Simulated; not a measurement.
# GaP (singlet): one geometry, many settings

Aim: run GaP (singlet) at one geometry under a spread of methods and options, and see what each costs and gives.

Program: an electronic-structure code, Gaussian basis. Level of theory: the settings change from run to run. These are calculated values, not measurements.

22 further runs of the same task are left out: 2 for a known fault of the program, 8 that didn't finish, 12 set aside as unsound or not needed.

**1. What is computed**

The geometry is a PBE0/def2-TZVPD stationary point (not a proven minimum) of the parent state, kept for this charge and spin. No spin-orbit coupling is included. The filled d shell of Ga may be among the frozen orbitals whatever the setting's name suggests; the logs give the count.

2 atoms, charge 0, spin multiplicity 1.

Atoms are counted from 1 here; the program's logs count them from 0.

Bond lengths: P1–Ga2 2.129 Å.

**2. HF/aug-cc-pVDZ**

Contents of in.yaml:

```yaml
crystal:
  periodic: [false, false, false]
  atoms:
    - {symbol: P, position_ang: [0.000000, 0.000000, 0.000000]}
    - {symbol: Ga, position_ang: [0.000000, 0.000000, 2.129300]}
basis:
  gaussian: {orbitals: aug-cc-pVDZ}
magnetization: {spin_polarized: false}
hamiltonian: {xc: hf}
output: {forces: true, orbitals: {seedname: orbitals}}
```

The run is started by

```
$ dft run in.yaml --threads 1 --pin off --events-out ev --progress --plain --max-ram 2393MiB
```

Standard output:

```text
Functional definition: HF
  name "HF"
  cite "Fock, Z. Phys. 61, 126 (1930) doi:10.1007/BF01340294"
  parent pbe
  exchange = exact_x
  correlation = 0
690 factors; integrals over basis functions are off by at most 5.3e-4 eV
mean field evaluation 1: about -61600.5256 eV, gradient 1.9e1 eV
mean field evaluation 2: about -61600.5285 eV, gradient 1.9e1 eV
mean field evaluation 4: about -61602.3622 eV, gradient 9.9e-1 eV
mean field evaluation 8: about -61602.3745 eV, gradient 7.7e-4 eV
mean field evaluation 16: about -61602.5458 eV, gradient 2.1e0 eV
mean field evaluation 32: about -61602.2801 eV, gradient 4.4e0 eV
mean field evaluation 64: about -61602.5566 eV, gradient 2.5e-1 eV
mean field evaluation 96: about -61580.1019 eV, gradient 1.5e1 eV
mean field evaluation 128: about -61600.5256 eV, gradient 1.9e1 eV
mean field -61602.57663580 eV, -2263.8529356394 hartree, gradient 8.3e-6 eV, S^2 0.000000; 7 other end points of the search recorded, 0 dependent functions left out
the calculation of the forces begins
reference -61602.57663580 eV, -2263.8529356394 hartree; 23, 23 occupied and 40, 40 virtual orbitals, 690 factors
Total energy: -61602.57663580 eV, -2263.8529356394 hartree
Atom 0 at     0.000000     0.000000     0.000000 Å, force    -0.000000     0.000000    -2.571074 eV/Å
Atom 1 at     0.000000     0.000000     2.129300 Å, force     0.000000    -0.000000     2.571074 eV/Å
Dipole moment:     0.383600    -0.000000     0.356168 e Å
```

Wall time 2.6 s (1 thread of Arm Neoverse V2, shared host).

**3. CCSDT(Q) on RHF/6-31G**

Contents of in.yaml:

```yaml
crystal:
  periodic: [false, false, false]
  atoms:
    - {symbol: P, position_ang: [0.000000, 0.000000, 0.000000]}
    - {symbol: Ga, position_ang: [0.000000, 0.000000, 2.129300]}
basis:
  gaussian: {orbitals: 6-31G}
magnetization: {spin_polarized: false}
correlation: {method: ccsdt_q, electrons: outside_noble_gas}
```

Launched as before.

Standard output:

```text
Functional definition: HF
  name "HF"
  cite "Fock, Z. Phys. 61, 126 (1930) doi:10.1007/BF01340294"
  parent pbe
  exchange = exact_x
  correlation = 0
680 factors; integrals over basis functions are off by at most 1.1e-7 eV
mean field evaluation 1: about -61591.1673 eV, gradient 2.0e1 eV
mean field evaluation 2: about -61591.1956 eV, gradient 2.0e1 eV
mean field evaluation 4: about -61593.3588 eV, gradient 1.3e0 eV
mean field evaluation 8: about -61593.3769 eV, gradient 1.6e-1 eV
mean field evaluation 16: about -61593.3924 eV, gradient 9.2e-1 eV
mean field evaluation 32: about -61590.5640 eV, gradient 2.6e1 eV
mean field evaluation 64: about -61593.2025 eV, gradient 1.3e0 eV
mean field evaluation 96: about -61593.3093 eV, gradient 2.9e0 eV
mean field evaluation 128: about -61591.6007 eV, gradient 1.6e1 eV
mean field evaluation 160: about -61593.2129 eV, gradient 1.5e-1 eV
mean field evaluation 192: about -61576.3160 eV, gradient 1.0e1 eV
mean field evaluation 224: about -61574.7631 eV, gradient 4.1e-1 eV
mean field evaluation 256: about -61593.3942 eV, gradient 2.3e-1 eV
mean field evaluation 288: about -61593.2116 eV, gradient 1.5e-1 eV
mean field evaluation 320: about -61569.6644 eV, gradient 6.1e0 eV
mean field evaluation 352: about -61574.4997 eV, gradient 1.3e1 eV
mean field evaluation 384: about -61593.2108 eV, gradient 2.6e-1 eV
mean field -61593.42119308 eV, -2263.5164793253 hartree, gradient 7.0e-6 eV, S^2 0.000000; 14 other end points of the search recorded, 0 dependent functions left out; unrestricted orbitals would lower it
determinant -61593.42119308 eV, -2263.5164793253 hartree, with singles and doubles -61596.65104609 eV, -2263.6351742343 hartree
determinant -61593.37764820 eV, -2263.5148790804 hartree, with singles and doubles -61596.72097915 eV, -2263.6377442266 hartree
determinant -61593.21181399 eV, -2263.5087847855 hartree, with singles and doubles -61595.51399932 eV, -2263.5933885361 hartree
determinant -61585.73939156 eV, -2263.2341783265 hartree, with singles and doubles -61587.82203894 eV, -2263.3107142059 hartree
determinant -61593.42119308 eV, -2263.5164793253 hartree, with singles and doubles -61596.75064063 eV, -2263.6388342659 hartree
determinant -61593.37764820 eV, -2263.5148790804 hartree, with singles and doubles -61596.72126498 eV, -2263.6377547307 hartree
mean field evaluation 416: about -61593.3776 eV, gradient 2.9e-5 eV
mean field evaluation 448: about -61594.4873 eV, gradient 3.1e-4 eV
mean field evaluation 480: about -61593.6176 eV, gradient 1.5e0 eV
mean field evaluation 512: about -61590.5640 eV, gradient 1.8e1 eV
mean field evaluation 544: about -61594.6028 eV, gradient 5.8e-1 eV
mean field evaluation 576: about -61593.1825 eV, gradient 1.1e0 eV
mean field evaluation 608: about -61594.2866 eV, gradient 2.3e-1 eV
mean field evaluation 640: about -61594.7269 eV, gradient 9.1e-2 eV
unrestricted determinant -61594.72715294 eV, -2263.5644724650 hartree, S^2 1.0652
19 core orbitals not correlated: weight in the atoms' cores, before any rotation towards them, 0.994 or more for the frozen orbitals, at most 0.004 for the correlated occupied ones
reference -61593.37764820 eV, -2263.5148790804 hartree; 4, 4 occupied and 19, 19 virtual orbitals, 680 factors
second order -2.81584311 eV of doubles, -0.00000000 eV of singles
cycle   1  -2.87841431 eV  change   -6.3e-2 eV  update   1.7e-1
cycle   2  -3.22565345 eV  change   -3.5e-1 eV  update   9.6e-2
cycle   3  -3.49768615 eV  change   -2.7e-1 eV  update   5.3e-2
cycle   4  -3.53811506 eV  change   -4.0e-2 eV  update   2.4e-2
cycle   5  -3.55775655 eV  change   -2.0e-2 eV  update   1.1e-2
cycle   6  -3.56779074 eV  change   -1.0e-2 eV  update   3.1e-3
cycle   7  -3.56624547 eV  change    1.5e-3 eV  update   1.7e-3
cycle   8  -3.56502968 eV  change    1.2e-3 eV  update   1.2e-3
cycle   9  -3.56694143 eV  change   -1.9e-3 eV  update   7.4e-4
cycle  10  -3.56620165 eV  change    7.4e-4 eV  update   4.7e-4
cycle  11  -3.56619997 eV  change    1.7e-6 eV  update   2.6e-4
cycle  12  -3.56590948 eV  change    2.9e-4 eV  update   1.3e-4
cycle  13  -3.56594442 eV  change   -3.5e-5 eV  update   4.3e-5
cycle  14  -3.56592640 eV  change    1.8e-5 eV  update   2.2e-5
cycle  15  -3.56593112 eV  change   -4.7e-6 eV  update   9.9e-6
cycle  16  -3.56592394 eV  change    7.2e-6 eV  update   4.5e-6
cycle  17  -3.56592763 eV  change   -3.7e-6 eV  update   1.5e-6
cycle  18  -3.56592736 eV  change    2.6e-7 eV  update   6.2e-7
perturbative correction -0.02378794 eV, -0.0008741906 hartree
Total energy: -61596.96736350 eV, -2263.6467986846 hartree
```

Wall time 7 s (1 thread of Arm Neoverse V2, shared host).

From the report: correlation -3.5897 eV; T1 0.059; largest double amplitude 0.18.

**4. HF/aug-cc-pVDZ**

Contents of in.yaml:

```yaml
crystal:
  periodic: [false, false, false]
  atoms:
    - {symbol: P, position_ang: [0.000000, 0.000000, 0.000000]}
    - {symbol: Ga, position_ang: [0.000000, 0.000000, 2.129300]}
basis:
  gaussian: {orbitals: aug-cc-pVDZ}
magnetization: {spin_polarized: false}
hamiltonian: {xc: hf, pseudopotentials: {relativity: none}}
output: {orbitals: {seedname: orbitals}}
```

Launched as before.

Standard output:

```text
Functional definition: HF
  name "HF"
  cite "Fock, Z. Phys. 61, 126 (1930) doi:10.1007/BF01340294"
  parent pbe
  exchange = exact_x
  correlation = 0
690 factors; integrals over basis functions are off by at most 5.3e-4 eV
mean field evaluation 1: about -61600.5256 eV, gradient 1.9e1 eV
mean field evaluation 2: about -61600.5285 eV, gradient 1.9e1 eV
mean field evaluation 4: about -61602.3622 eV, gradient 9.9e-1 eV
mean field evaluation 8: about -61602.3745 eV, gradient 7.7e-4 eV
mean field evaluation 16: about -61602.5458 eV, gradient 2.1e0 eV
mean field evaluation 32: about -61602.2801 eV, gradient 4.4e0 eV
mean field evaluation 64: about -61602.5566 eV, gradient 2.5e-1 eV
mean field evaluation 96: about -61580.1019 eV, gradient 1.5e1 eV
mean field evaluation 128: about -61600.5256 eV, gradient 1.9e1 eV
mean field -61602.57663580 eV, -2263.8529356394 hartree, gradient 8.3e-6 eV, S^2 0.000000; 7 other end points of the search recorded, 0 dependent functions left out
reference -61602.57663580 eV, -2263.8529356394 hartree; 23, 23 occupied and 40, 40 virtual orbitals, 690 factors
Total energy: -61602.57663580 eV, -2263.8529356394 hartree
```

Run time: 2.3 s. Hardware: 1 thread of Arm Neoverse V2, shared host.

**5. CCSDT(Q) on RHF/def2-mTZVP**

Contents of in.yaml:

```yaml
crystal:
  periodic: [false, false, false]
  atoms:
    - {symbol: P, position_ang: [0.000000, 0.000000, 0.000000]}
    - {symbol: Ga, position_ang: [0.000000, 0.000000, 2.129300]}
basis:
  gaussian: {orbitals: def2-mTZVP, point_charges: [{charge: -1.00, position_ang: [4.223, -0.566, -0.658]}]}
magnetization: {spin_polarized: false}
correlation: {method: ccsdt_q, electrons: outside_noble_gas}
```

Same command.

Standard output:

```text
Functional definition: HF
  name "HF"
  cite "Fock, Z. Phys. 61, 126 (1930) doi:10.1007/BF01340294"
  parent pbe
  exchange = exact_x
  correlation = 0
838 factors; integrals over basis functions are off by at most 2.0e-7 eV
mean field evaluation 1: about -61601.2524 eV, gradient 1.8e1 eV
mean field evaluation 2: about -61601.2538 eV, gradient 1.8e1 eV
mean field evaluation 4: about -61602.9486 eV, gradient 1.6e0 eV
mean field evaluation 8: about -61602.9836 eV, gradient 7.4e-1 eV
mean field evaluation 16: about -61603.6986 eV, gradient 1.3e-3 eV
mean field evaluation 32: about -61602.8846 eV, gradient 1.4e-2 eV
mean field evaluation 64: about -61603.6833 eV, gradient 1.3e0 eV
mean field evaluation 96: about -61603.6944 eV, gradient 2.6e-1 eV
mean field evaluation 128: about -61603.5032 eV, gradient 2.1e0 eV
mean field evaluation 160: about -61603.6812 eV, gradient 1.4e0 eV
mean field evaluation 192: about -61603.1781 eV, gradient 2.3e-3 eV
mean field evaluation 224: about -61603.1781 eV, gradient 1.2e-3 eV
mean field evaluation 256: about -61591.2209 eV, gradient 1.7e1 eV
mean field evaluation 288: about -61603.1781 eV, gradient 5.1e-3 eV
mean field evaluation 320: about -61603.6986 eV, gradient 2.4e-4 eV
mean field -61603.69863676 eV, -2263.8941684141 hartree, gradient 4.4e-6 eV, S^2 0.000000; 15 other end points of the search recorded, 0 dependent functions left out; unrestricted orbitals would lower it
determinant -61603.69863676 eV, -2263.8941684141 hartree, with singles and doubles -61608.33962783 eV, -2264.0647216905 hartree
determinant -61603.17807491 eV, -2263.8750381191 hartree, with singles and doubles -61607.64462022 eV, -2264.0391806317 hartree
determinant -61602.88462360 eV, -2263.8642539823 hartree, with singles and doubles -61608.18830362 eV, -2264.0591606280 hartree
determinant -61603.69863676 eV, -2263.8941684141 hartree, with singles and doubles -61608.47755932 eV, -2264.0697905792 hartree
determinant -61602.88462360 eV, -2263.8642539823 hartree, with singles and doubles -61608.17050158 eV, -2264.0585064152 hartree
mean field evaluation 352: about -61602.8846 eV, gradient 1.1e-6 eV
mean field evaluation 384: about -61604.7631 eV, gradient 1.7e-2 eV
mean field evaluation 416: about -61602.9475 eV, gradient 1.1e0 eV
mean field evaluation 448: about -61604.7580 eV, gradient 4.4e-2 eV
mean field evaluation 480: about -61604.4499 eV, gradient 3.0e0 eV
mean field evaluation 512: about -61603.5769 eV, gradient 2.5e0 eV
mean field evaluation 544: about -61604.7398 eV, gradient 8.3e-2 eV
mean field evaluation 576: about -61604.7631 eV, gradient 1.8e-4 eV
unrestricted determinant -61604.77370219 eV, -2263.9336763400 hartree, S^2 1.0594
19 core orbitals not correlated: weight in the atoms' cores, before any rotation towards them, 0.996 or more for the frozen orbitals, at most 0.004 for the correlated occupied ones
reference -61603.69863676 eV, -2263.8941684141 hartree; 4, 4 occupied and 35, 35 virtual orbitals, 838 factors
second order -3.63010392 eV of doubles, -0.00000000 eV of singles
cycle   1  -4.17995617 eV  change   -5.5e-1 eV  update   1.1e-1
cycle   2  -4.57792543 eV  change   -4.0e-1 eV  update   6.4e-2
cycle   3  -4.78550373 eV  change   -2.1e-1 eV  update   5.8e-2
cycle   4  -4.81289128 eV  change   -2.7e-2 eV  update   4.6e-2
cycle   5  -4.84820950 eV  change   -3.5e-2 eV  update   4.5e-2
cycle   6  -4.89274376 eV  change   -4.5e-2 eV  update   4.4e-2
cycle   7  -4.98240958 eV  change   -9.0e-2 eV  update   4.2e-2
cycle   8  -5.05140596 eV  change   -6.9e-2 eV  update   3.8e-2
cycle   9  -5.14657635 eV  change   -9.5e-2 eV  update   3.0e-2
cycle  10  -5.13361647 eV  change    1.3e-2 eV  update   3.8e-2
cycle  11  -5.14177556 eV  change   -8.2e-3 eV  update   2.3e-2
cycle  12  -5.15250688 eV  change   -1.1e-2 eV  update   1.3e-2
cycle  13  -5.15614215 eV  change   -3.6e-3 eV  update   7.7e-3
cycle  14  -5.16285718 eV  change   -6.7e-3 eV  update   7.6e-3
cycle  15  -5.16288055 eV  change   -2.3e-5 eV  update   3.0e-3
cycle  16  -5.16096454 eV  change    1.9e-3 eV  update   4.3e-3
cycle  17  -5.16115237 eV  change   -1.9e-4 eV  update   1.8e-3
cycle  18  -5.16166387 eV  change   -5.1e-4 eV  update   2.5e-3
cycle  19  -5.16140720 eV  change    2.6e-4 eV  update   1.3e-3
cycle  20  -5.16056253 eV  change    8.4e-4 eV  update   1.2e-3
cycle  21  -5.15972331 eV  change    8.4e-4 eV  update   1.1e-3
cycle  22  -5.15841957 eV  change    1.3e-3 eV  update   1.0e-3
cycle  23  -5.15800830 eV  change    4.1e-4 eV  update   9.4e-4
cycle  24  -5.15569953 eV  change    2.3e-3 eV  update   8.5e-4
cycle  25  -5.15533275 eV  change    3.7e-4 eV  update   6.7e-4
cycle  26  -5.15418679 eV  change    1.1e-3 eV  update   5.2e-4
cycle  27  -5.15412105 eV  change    6.6e-5 eV  update   3.7e-4
cycle  28  -5.15410546 eV  change    1.6e-5 eV  update   2.6e-4
cycle  29  -5.15406002 eV  change    4.5e-5 eV  update   2.0e-4
cycle  30  -5.15395368 eV  change    1.1e-4 eV  update   1.6e-4
cycle  31  -5.15382051 eV  change    1.3e-4 eV  update   9.7e-5
cycle  32  -5.15385261 eV  change   -3.2e-5 eV  update   9.0e-5
cycle  33  -5.15391371 eV  change   -6.1e-5 eV  update   4.6e-5
cycle  34  -5.15391563 eV  change   -1.9e-6 eV  update   2.4e-5
cycle  35  -5.15390773 eV  change    7.9e-6 eV  update   1.0e-5
cycle  36  -5.15389885 eV  change    8.9e-6 eV  update   5.0e-6
cycle  37  -5.15389626 eV  change    2.6e-6 eV  update   2.8e-6
cycle  38  -5.15389734 eV  change   -1.1e-6 eV  update   1.7e-6
cycle  39  -5.15389871 eV  change   -1.4e-6 eV  update   1.1e-6
cycle  40  -5.15390012 eV  change   -1.4e-6 eV  update   8.2e-7
cycle  41  -5.15390088 eV  change   -7.6e-7 eV  update   8.1e-7
cycle  42  -5.15390134 eV  change   -4.6e-7 eV  update   6.2e-7
cycle  43  -5.15390200 eV  change   -6.6e-7 eV  update   5.2e-7
perturbative correction -0.43550533 eV, -0.0160045256 hartree
WARN: these amplitudes may be one of several solutions (largest doubles amplitude 0.83, level shift 0.00 eV)
Total energy: -61609.28804408 eV, -2264.0995753447 hartree
```

Wall time 28 s (1 thread of Arm Neoverse V2, shared host).

From the report: correlation -5.5894 eV; T1 0.386; largest double amplitude 0.83. The report flags that the cluster equations may have other roots.

**6. BCCD on RHF/6-31G***

Contents of in.yaml:

```yaml
crystal:
  periodic: [false, false, false]
  atoms:
    - {symbol: P, position_ang: [0.000000, 0.000000, 0.000000]}
    - {symbol: Ga, position_ang: [0.000000, 0.000000, 2.129300]}
basis:
  gaussian: {orbitals: "6-31G*"}
magnetization: {spin_polarized: false}
correlation: {method: bccd, electrons: valence}
output: {forces: true}
```

Launched as before.

Standard output:

```text
Functional definition: HF
  name "HF"
  cite "Fock, Z. Phys. 61, 126 (1930) doi:10.1007/BF01340294"
  parent pbe
  exchange = exact_x
  correlation = 0
476 factors; integrals over basis functions are off by at most 5.3e-4 eV
mean field evaluation 1: about -61593.1500 eV, gradient 1.9e1 eV
mean field evaluation 2: about -61593.1700 eV, gradient 1.9e1 eV
mean field evaluation 4: about -61595.0404 eV, gradient 1.4e0 eV
mean field evaluation 8: about -61595.0560 eV, gradient 1.6e-3 eV
mean field evaluation 16: about -61595.0560 eV, gradient 2.4e-4 eV
mean field evaluation 32: about -61595.2240 eV, gradient 9.0e-3 eV
mean field evaluation 64: about -61595.0324 eV, gradient 2.3e-1 eV
mean field evaluation 96: about -61593.7901 eV, gradient 1.6e1 eV
mean field evaluation 128: about -61595.1065 eV, gradient 2.1e-5 eV
mean field evaluation 160: about -61579.2283 eV, gradient 1.2e1 eV
mean field evaluation 192: about -61595.2177 eV, gradient 2.1e-1 eV
mean field evaluation 224: about -61577.3808 eV, gradient 7.3e0 eV
mean field evaluation 256: about -61595.2240 eV, gradient 2.4e-3 eV
mean field evaluation 288: about -61586.0707 eV, gradient 2.7e1 eV
mean field evaluation 320: about -61573.7705 eV, gradient 2.7e1 eV
mean field evaluation 352: about -61577.5513 eV, gradient 9.0e0 eV
mean field evaluation 384: about -61595.1065 eV, gradient 6.0e-4 eV
mean field evaluation 416: about -61595.1052 eV, gradient 2.7e-1 eV
mean field -61595.22398492 eV, -2263.5827307034 hartree, gradient 2.8e-6 eV, S^2 0.000000; 12 other end points of the search recorded, 0 dependent functions left out; unrestricted orbitals would lower it
mean field evaluation 448: about -61595.1672 eV, gradient 1.4e0 eV
determinant -61595.22398492 eV, -2263.5827307034 hartree, with singles and doubles -61604.67825527 eV, -2263.9301687305 hartree
determinant -61595.10647531 eV, -2263.5784123051 hartree, with singles and doubles -61604.07245156 eV, -2263.9079058546 hartree
determinant -61595.05603547 eV, -2263.5765586751 hartree, with singles and doubles -61604.78892433 eV, -2263.9342357435 hartree
determinant -61595.22398492 eV, -2263.5827307034 hartree, with singles and doubles -61604.87123819 eV, -2263.9372607220 hartree
determinant -61595.05603547 eV, -2263.5765586751 hartree, with singles and doubles -61604.78914246 eV, -2263.9342437594 hartree
mean field evaluation 480: about -61595.0404 eV, gradient 1.0e0 eV
mean field evaluation 512: about -61596.6400 eV, gradient 5.4e-1 eV
mean field evaluation 544: about -61594.7920 eV, gradient 5.4e0 eV
mean field evaluation 576: about -61595.4213 eV, gradient 7.6e-1 eV
mean field evaluation 608: about -61596.5163 eV, gradient 5.9e-1 eV
mean field evaluation 640: about -61596.6528 eV, gradient 3.9e-1 eV
mean field evaluation 672: about -61592.6390 eV, gradient 8.7e0 eV
mean field evaluation 704: about -61596.6584 eV, gradient 1.2e-1 eV
unrestricted determinant -61596.65873607 eV, -2263.6354568358 hartree, S^2 1.0646
14 core orbitals not correlated: weight in the atoms' cores, before any rotation towards them, 1.000 or more for the frozen orbitals, at most 0.000 for the correlated occupied ones
reference -61595.05603547 eV, -2263.5765586751 hartree; 9, 9 occupied and 31, 31 virtual orbitals, 476 factors
second order -9.67730922 eV of doubles, -0.00000000 eV of singles
cycle   1  -9.61047563 eV  change    1.2e-1 eV  update   3.8e-2
cycle   2  -9.63886933 eV  change   -2.8e-2 eV  update   1.5e-2
cycle   3  -9.64270320 eV  change   -3.8e-3 eV  update   4.9e-3
cycle   4  -9.63734518 eV  change    5.4e-3 eV  update   1.8e-3
cycle   5  -9.63590776 eV  change    1.4e-3 eV  update   9.6e-4
cycle   6  -9.63541406 eV  change    4.9e-4 eV  update   5.3e-4
cycle   7  -9.63529723 eV  change    1.2e-4 eV  update   1.3e-4
cycle   8  -9.63529770 eV  change   -4.7e-7 eV  update   3.5e-5
cycle   9  -9.63528015 eV  change    1.8e-5 eV  update   1.5e-5
cycle  10  -9.63528504 eV  change   -4.9e-6 eV  update   7.4e-6
cycle  11  -9.63528081 eV  change    4.2e-6 eV  update   3.6e-6
cycle  12  -9.63528389 eV  change   -3.1e-6 eV  update   1.7e-6
WARN: the results are in doubt because among natural orbitals full CI differs from the method by -0.194 eV
the calculation of the forces begins
Total energy: -61604.69131936 eV, -2263.9306488270 hartree
Atom 0 at     0.000000     0.000000     0.000000 Å, force    -0.000000     0.000000     0.393999 eV/Å
Atom 1 at     0.000000     0.000000     2.129300 Å, force     0.000000    -0.000000    -0.393998 eV/Å
Dipole moment:     0.000001    -0.000001     0.544122 e Å
In doubt: among natural orbitals full CI differs from the method by -0.194 eV
```

Wall time 12 s (1 thread of Arm Neoverse V2, shared host).

From the report: correlation -9.6353 eV; largest double amplitude 0.14. The program marks this result as in doubt; its last lines say why.

[end of part 1 of 2]
